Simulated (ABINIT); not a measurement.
# InAg (Pm-3m) in ABINIT: optical spectrum with PBEsol

Aim: the optical spectrum of InAg with PBEsol.

Program: ABINIT 10.8.3 (patched build). These are calculated values, not measurements. Logs are shortened: lines on timing, memory, paths and dates and some standing lists are left out, and cuts for length are marked. The log counts tension as positive stress, the text compression.

### Step 1. The structure

It takes space group Pm-3m (No. 221, cubic). Conventional cell: a = 3.465 Å, b = 3.465 Å, c = 3.465 Å, α = 90.00°, β = 90.00°, γ = 90.00°. In (site symmetry m-3m) is surrounded by 8 Ag at 3.00 Å. Ag (site symmetry m-3m) is surrounded by 8 In at 3.00 Å.

The cell comes from a database or a generator and needn't be the stable form of this composition.

### Step 2. Optical spectrum, PBEsol

run.abi reads:

```
# Datasets
ndtset 3

# Pseudopotentials
pp_dirpath "./"
pseudos "In.upf, Ag.upf"

# Structure
acell 3.46478866 3.46478866 3.46478866 Angstrom
rprim
     1.0000000000     0.0000000000     0.0000000000
     0.0000000000     1.0000000000     0.0000000000
     0.0000000000     0.0000000000     1.0000000000
ntypat 2
znucl 49 47
natom 2
typat 1 2
xred
            1/2            1/2            1/2
            0.0            0.0            0.0

# Plane-wave basis
ecut 37.0

# k points
ngkpt 12 12 12
nshiftk 1
shiftk 0.5 0.5 0.5
istwfk *1

# Exchange and correlation
ixc -116133

# Bands and occupations
occopt 3
tsmear 0.2 eV

# SCF cycle
nstep 80

# Output
iomode 3
prteig 0
prtebands 0

# Dataset 1: ground state
nband1 20
tolvrs1 1.0e-12
prtden1 1
prtwf1 0
kptopt1 1

# Dataset 2: empty bands at fixed density
iscf2 -3
getden2 1
nband2 26
nbdbuf2 4
tolwfr2 1.0e-12
nstep2 120
prtden2 0
kptopt2 1

# Dataset 3: wave functions and velocity matrix elements in the full zone
optdriver3 8
wfk_task3 "wfk_optics_fullbz"
getwfk3 2
nband3 22
kptopt3 1
prtevk3 1
inclvkb3 2
```

optic.abi reads:

```
&FILES
 ddkfile_1 = 'runo_DS3_1_EVK.nc',
 ddkfile_2 = 'runo_DS3_2_EVK.nc',
 ddkfile_3 = 'runo_DS3_3_EVK.nc',
 wfkfile = 'runo_DS3_WFK.nc'
/
&PARAMETERS
 broadening = 0.001837,
 domega = 0.002,
 maxomega = 0.8,
 scissor = 0.000000,
 tolerance = 0.002
/
&COMPUTATIONS
 num_lin_comp = 1,
 lin_comp = 11,
 num_nonlin_comp = 0
/
```

Potentials or basis: PseudoDojo NC SR PBEsol v0.4.1 standard.

Command:

```console
mpirun --bind-to none -np 4 abinit run.abi > log 2>&1
optic optic.abi > optic.log 2>&1
```

run.abo:

```text
.Version 10.8.3 of ABINIT
 DATASET    1 : space group Pm -3 m (#221); Bravais cP (primitive cubic)
================================================================================
 Values of the parameters that define the memory need for DATASET  1.
     intxc =       0    ionmov =       0      iscf =       7    lmnmax =       6
     lnmax =       6     mgfft =      36  mpssoang =       3    mqgrid =    3001
     natom =       2  nloc_mem =       1    nspden =       1   nspinor =       1
    nsppol =       1      nsym =      48    n1xccc =    2501    ntypat =       2
    occopt =       3   xclevel =       2
       mpw =        3049          nfft =       46656          nkpt =          56
================================================================================
================================================================================
[... 13 lines left out ...]
 DATASET    3 : space group Pm -3 m (#221); Bravais cP (primitive cubic)
================================================================================
 Values of the parameters that define the memory need for DATASET  3.
     intxc =       0    ionmov =       0      iscf =       7    lmnmax =       6
     lnmax =       6     mgfft =      36  mpssoang =       3    mqgrid =    3001
     natom =       2  nloc_mem =       1    nspden =       1   nspinor =       1
    nsppol =       1      nsym =      48    n1xccc =    2501    ntypat =       2
    occopt =       3   xclevel =       2
       mpw =        3049          nfft =       46656          nkpt =          56
================================================================================
================================================================================

--------------------------------------------------------------------------------
------------- Echo of variables that govern the present computation ------------
--------------------------------------------------------------------------------
 -outvars: echo values of preprocessed input variables --------
            acell      6.5475016516E+00  6.5475016516E+00  6.5475016516E+00 Bohr
              amu      1.14820000E+02  1.07868200E+02
             ecut      3.70000000E+01 Hartree
           getden1          0
           getden2          1
           getden3          0
           getwfk1          0
           getwfk2          0
           getwfk3          2
             iscf1          7
             iscf2         -3
             iscf3          7
              ixc     -116133
           jdtset        1    2    3
                       outvar_i_n : Printing only first  50 k-points.
         kptrlatt       12    0    0      0   12    0      0    0   12
          kptrlen      7.85700198E+01
            natom           2
            nband1         20
            nband2         26
            nband3         22
           nbdbuf1          0
           nbdbuf2          4
           nbdbuf3          0
           ndtset           3
            ngfft          36      36      36
             nkpt          56
            nstep1         80
            nstep2        120
            nstep3         80
             nsym          48
           ntypat           2
                       prtocc : prtvol=0, do not print more k-points.
                       prtocc : prtvol=0, do not print more k-points.
                       prtocc : prtvol=0, do not print more k-points.
           occopt           3
        optdriver1          0
        optdriver2          0
        optdriver3          8
           prtden1          1
           prtden2          0
           prtden3          1
        prtebands           0
           prteig           0
           prtevk1          0
           prtevk2          0
           prtevk3          1
            prtwf1          0
            prtwf2          1
            prtwf3          1
           shiftk      5.00000000E-01  5.00000000E-01  5.00000000E-01
          spgroup         221
           tolvrs1     1.00000000E-12
           tolvrs2     0.00000000E+00
           tolvrs3     0.00000000E+00
           tolwfr1     0.00000000E+00
           tolwfr2     1.00000000E-12
           tolwfr3     0.00000000E+00
           tsmear      7.34986444E-03 Hartree
            typat      1  2
         wfk_task1          0
         wfk_task2          0
         wfk_task3          7
                       outvars : Printing only first  50 k-points.
           xangst      1.7323943300E+00  1.7323943300E+00  1.7323943300E+00
                       0.0000000000E+00  0.0000000000E+00  0.0000000000E+00
            xcart      3.2737508258E+00  3.2737508258E+00  3.2737508258E+00
                       0.0000000000E+00  0.0000000000E+00  0.0000000000E+00
             xred      5.0000000000E-01  5.0000000000E-01  5.0000000000E-01
                       0.0000000000E+00  0.0000000000E+00  0.0000000000E+00
            znucl       49.00000   47.00000

================================================================================

 chkinp: Checking input parameters for consistency, jdtset=   1.

 chkinp: Checking input parameters for consistency, jdtset=   2.
[... 6 lines left out ...]
--- !DatasetInfo
[... 166 lines left out ...]
cutoff_energies: {ecut:  37.0, pawecutdg:  -1.0, }
electrons: {nelect:   3.20000000E+01, charge:   0.00000000E+00, occopt:   3.00000000E+00, tsmear:   7.34986444E-03, }
meta: {optdriver: 0, ionmov: 0, optcell: 0, iscf: -3, paral_kgb: 0, }
...

 mkfilename : getden/=0, take file _DEN from output of DATASET   1.

 Real(R)+Recip(G) space primitive vectors, cartesian coordinates (Bohr,Bohr^-1):
 R(1)=  6.5475017  0.0000000  0.0000000  G(1)=  0.1527300  0.0000000  0.0000000
 R(2)=  0.0000000  6.5475017  0.0000000  G(2)=  0.0000000  0.1527300  0.0000000
 R(3)=  0.0000000  0.0000000  6.5475017  G(3)=  0.0000000  0.0000000  0.1527300
 Unit cell volume ucvol=  2.8068994E+02 bohr^3
 Angles (23,13,12)=  9.00000000E+01  9.00000000E+01  9.00000000E+01 degrees

 getcut: wavevector=  0.0000  0.0000  0.0000  ngfft=  36  36  36
         ecut(hartree)=     37.000   => boxcut(ratio)=   2.00799
--------------------------------------------------------------------------------

================================================================================

--- !BeginCycle
iteration_state: {dtset: 2, }
solver: {iscf: -3, nstep: 120, nline: 4, wfoptalg: 0, }
tolerances: {tolwfr: 1.00E-12, }
...

     iter   Etot(hartree)      deltaE(h)  residm     vres2
 Non-SCF case, kpt    1 (  0.04167  0.04167  0.04167), residuals and eigenvalues=
  8.02E-13  4.95E-13  8.80E-13  3.48E-13  9.16E-13  7.21E-13  7.53E-13  6.45E-13
  3.42E-13  7.57E-13  7.08E-13  4.77E-13  4.50E-13  3.69E-13  7.62E-13  7.13E-13
  5.57E-13  1.71E-13  3.34E-13  5.80E-13  9.36E-13  5.30E-13  2.42E-12  2.47E-10
  1.53E-05  5.02E-13
 -3.0718E+00 -1.7303E+00 -1.7303E+00 -1.7303E+00 -2.1718E-01 -2.1718E-01
 -2.0834E-01 -2.0834E-01 -2.0829E-01 -2.0891E-02  1.2826E-01  1.2826E-01
  1.5709E-01  1.5770E-01  1.5770E-01  4.3132E-01  4.3700E-01  4.3700E-01
  5.6792E-01  6.4038E-01  6.4038E-01  8.7230E-01  8.7230E-01  8.8799E-01
  9.1253E-01  9.3564E-01
 prteigrs : prtvol=0 or 1, do not print more k-points.

--- !ResultsGS
iteration_state: {dtset: 2, }
comment   : Summary of ground state results
lattice_vectors:
- [  6.5475017,   0.0000000,   0.0000000, ]
- [  0.0000000,   6.5475017,   0.0000000, ]
- [  0.0000000,   0.0000000,   6.5475017, ]
lattice_lengths: [   6.54750,    6.54750,    6.54750, ]
lattice_angles: [ 90.000,  90.000,  90.000, ] # degrees, (23, 13, 12)
lattice_volume:   2.8068994E+02
convergence: {deltae:  0.000E+00, res2:  0.000E+00, residm:  9.950E-13, diffor:  0.000E+00, }
etotal    :  -2.21194212E+02
entropy   :   0.00000000E+00
fermie    :   3.27269949E-01
cartesian_stress_tensor: null
pressure_GPa: null
xred      :
- [  5.0000E-01,   5.0000E-01,   5.0000E-01, In]
- [  0.0000E+00,   0.0000E+00,   0.0000E+00, Ag]
cartesian_forces: null
force_length_stats: {min: null, max: null, mean: null, }
...

 Integrated electronic density in atomic spheres:
 ------------------------------------------------
 Atom  Sphere_radius  Integrated_density
    1        2.00000          9.86699759
    2        2.00000         16.28527739
================================================================================

 ----iterations are completed or convergence reached----

 Mean square residual over all n,k,spin=   58.139E-14; max=  99.496E-14
 reduced coordinates (array xred) for    2 atoms
       0.500000000000      0.500000000000      0.500000000000
       0.000000000000      0.000000000000      0.000000000000

 cartesian coordinates (angstrom) at end:
    1      1.73239433000000     1.73239433000000     1.73239433000000
    2      0.00000000000000     0.00000000000000     0.00000000000000
 length scales=  6.547501651551  6.547501651551  6.547501651551 bohr
              =  3.464788660000  3.464788660000  3.464788660000 angstroms
 Eigenvalues (hartree) for nkpt=  56  k points:
 kpt#   1, nband= 26, wtk=  0.00463, kpt=  0.0417  0.0417  0.0417 (reduced coord)
  -3.07175   -1.73031   -1.73031   -1.73031   -0.21718   -0.21718   -0.20834   -0.20834
  -0.20829   -0.02089    0.12826    0.12826    0.15709    0.15770    0.15770    0.43132
   0.43700    0.43700    0.56792    0.64038    0.64038    0.87230    0.87230    0.88799
   0.91253    0.93564
      occupation numbers for kpt#   1
   2.00000    2.00000    2.00000    2.00000    2.00000    2.00000    2.00000    2.00000
   2.00000    2.00000    2.00000    2.00000    2.00000    2.00000    2.00000    0.00000
   0.00000    0.00000    0.00000    0.00000    0.00000    0.00000    0.00000    0.00000
   0.00000    0.00000
 prteigrs : prtvol=0 or 1, do not print more k-points.

--- !EnergyTerms
iteration_state     : {dtset: 2, }
comment             : Components of total free energy in Hartree
kinetic             :  9.46559511527295E+01
hartree             :  5.36795360438564E+01
xc                  : -4.28317904900176E+01
Ewald energy        : -1.45087709360753E+02
psp_core            :  6.02237832567945E+00
local_psp           : -1.70852190058456E+02
non_local_psp       : -1.67767397706693E+01
internal            : -2.21190564157631E+02
'-kT*entropy'       : -3.64782245582113E-03
total_energy        : -2.21194211980086E+02
...

--- !EnergyTermsDC
iteration_state     : {dtset: 2, }
comment             : '"Double-counting" decomposition of free energy'
band_energy         : -1.64823196794546E+01
Ewald energy        : -1.45087709360753E+02
psp_core            :  6.02237832567945E+00
xc_dc               : -6.56429138965479E+01
internal            : -2.21190564611076E+02
'-kT*entropy'       : -3.64782245582113E-03
total_energy_dc     : -2.21194212433532E+02
...

================================================================================
== DATASET  3 ==================================================================

--- !DatasetInfo
iteration_state: {dtset: 3, }
dimensions: {natom: 2, nkpt: 56, mband: 22, nsppol: 1, nspinor: 1, nspden: 1, mpw: 3049, }
cutoff_energies: {ecut:  37.0, pawecutdg:  -1.0, }
electrons: {nelect:   3.20000000E+01, charge:   0.00000000E+00, occopt:   3.00000000E+00, tsmear:   7.34986444E-03, }
meta: {optdriver: 8, wfk_task: 7, }
...

 mkfilename : getwfk/=0, take file _WFK from output of DATASET   2.

--------------------------------------------------------------------------------

 Computation of velocity matrix elements (DDK)

 Parameters extracted from the Abinit header:
    ecut:     37.0
    nkpt:    1728
    mband:   26
    nsppol:  1
    nspinor: 1
    useylm:  0
    inclvkb: 2
    bmin: 1, bmax: 26
    Computing diagonal and off-diagonal matrix elements
    Between band index bmin: 1, bmax: 26

== END DATASET(S) ==============================================================
================================================================================

 -outvars: echo values of variables after computation  --------
            acell      6.5475016516E+00  6.5475016516E+00  6.5475016516E+00 Bohr
           etotal1    -2.2119421243E+02
           etotal2    -2.2119421243E+02
           etotal3     0.0000000000E+00
            fcart1    -0.0000000000E+00 -0.0000000000E+00 -0.0000000000E+00
                      -0.0000000000E+00 -0.0000000000E+00 -0.0000000000E+00
            fcart3     0.0000000000E+00  0.0000000000E+00  0.0000000000E+00
                       0.0000000000E+00  0.0000000000E+00  0.0000000000E+00
           strten1     1.0111850441E-04  1.0111850441E-04  1.0111850441E-04
                       0.0000000000E+00  0.0000000000E+00  0.0000000000E+00
           strten3     0.0000000000E+00  0.0000000000E+00  0.0000000000E+00
                       0.0000000000E+00  0.0000000000E+00  0.0000000000E+00
           xangst      1.7323943300E+00  1.7323943300E+00  1.7323943300E+00
                       0.0000000000E+00  0.0000000000E+00  0.0000000000E+00
             xred      5.0000000000E-01  5.0000000000E-01  5.0000000000E-01
                       0.0000000000E+00  0.0000000000E+00  0.0000000000E+00
 Calculation completed.
```

It took 56 s on 4 MPI ranks of AMD EPYC 9R45 (Zen 5), shared host; peak memory 3.3 GiB.

What came out:

| Quantity | Value |
| --- | --- |
| Free energy | -6019.0011 eV |
| Pressure | -3.0 GPa |

Dielectric function (mean over the directions given):
```
energy (eV)  real part  imaginary part
       0.33    -107.17          318.96
       0.87     -47.86            9.91
       1.42      -1.73            8.73
       1.85     -25.57           13.00
       2.40     -14.45            6.21
       2.83      -5.23            2.52
       3.37      -4.73            2.74
       3.92      -0.94            2.83
       4.35      -2.30            2.21
       4.90       0.52            1.70
       5.33      -0.18            2.15
       5.88      -0.33            2.46
       6.42      -0.77            2.57
       6.86       0.08            1.80
       7.40      -0.23            1.96
       7.84      -0.25            1.54
       8.38      -0.06            1.62
       8.93       0.04            1.08
       9.36      -0.12            1.46
       9.90      -0.02            1.28
      10.34       0.41            0.99
      10.88       0.48            0.86
      11.32       0.20            0.81
      11.86       0.57            0.78
      12.41       0.78            0.98
      12.84       0.57            0.64
      13.39       1.03            0.66
      13.82       0.92            1.26
      14.37       0.81            1.18
      14.91       0.95            1.08
      15.35       0.56            1.15
      15.89       0.63            1.13
      16.33       0.28            0.81
      16.87       0.59            0.89
      17.41       0.83            0.84
      17.85       0.29            0.80
      18.39       0.55            0.78
      18.83       0.72            0.58
      19.38       0.60            0.95
      19.92       0.38            0.63
```

Caveat: the intraband (Drude) term is left out; spectra need much finer meshes, so this one isn't converged; independent-particle spectra lack excitons.
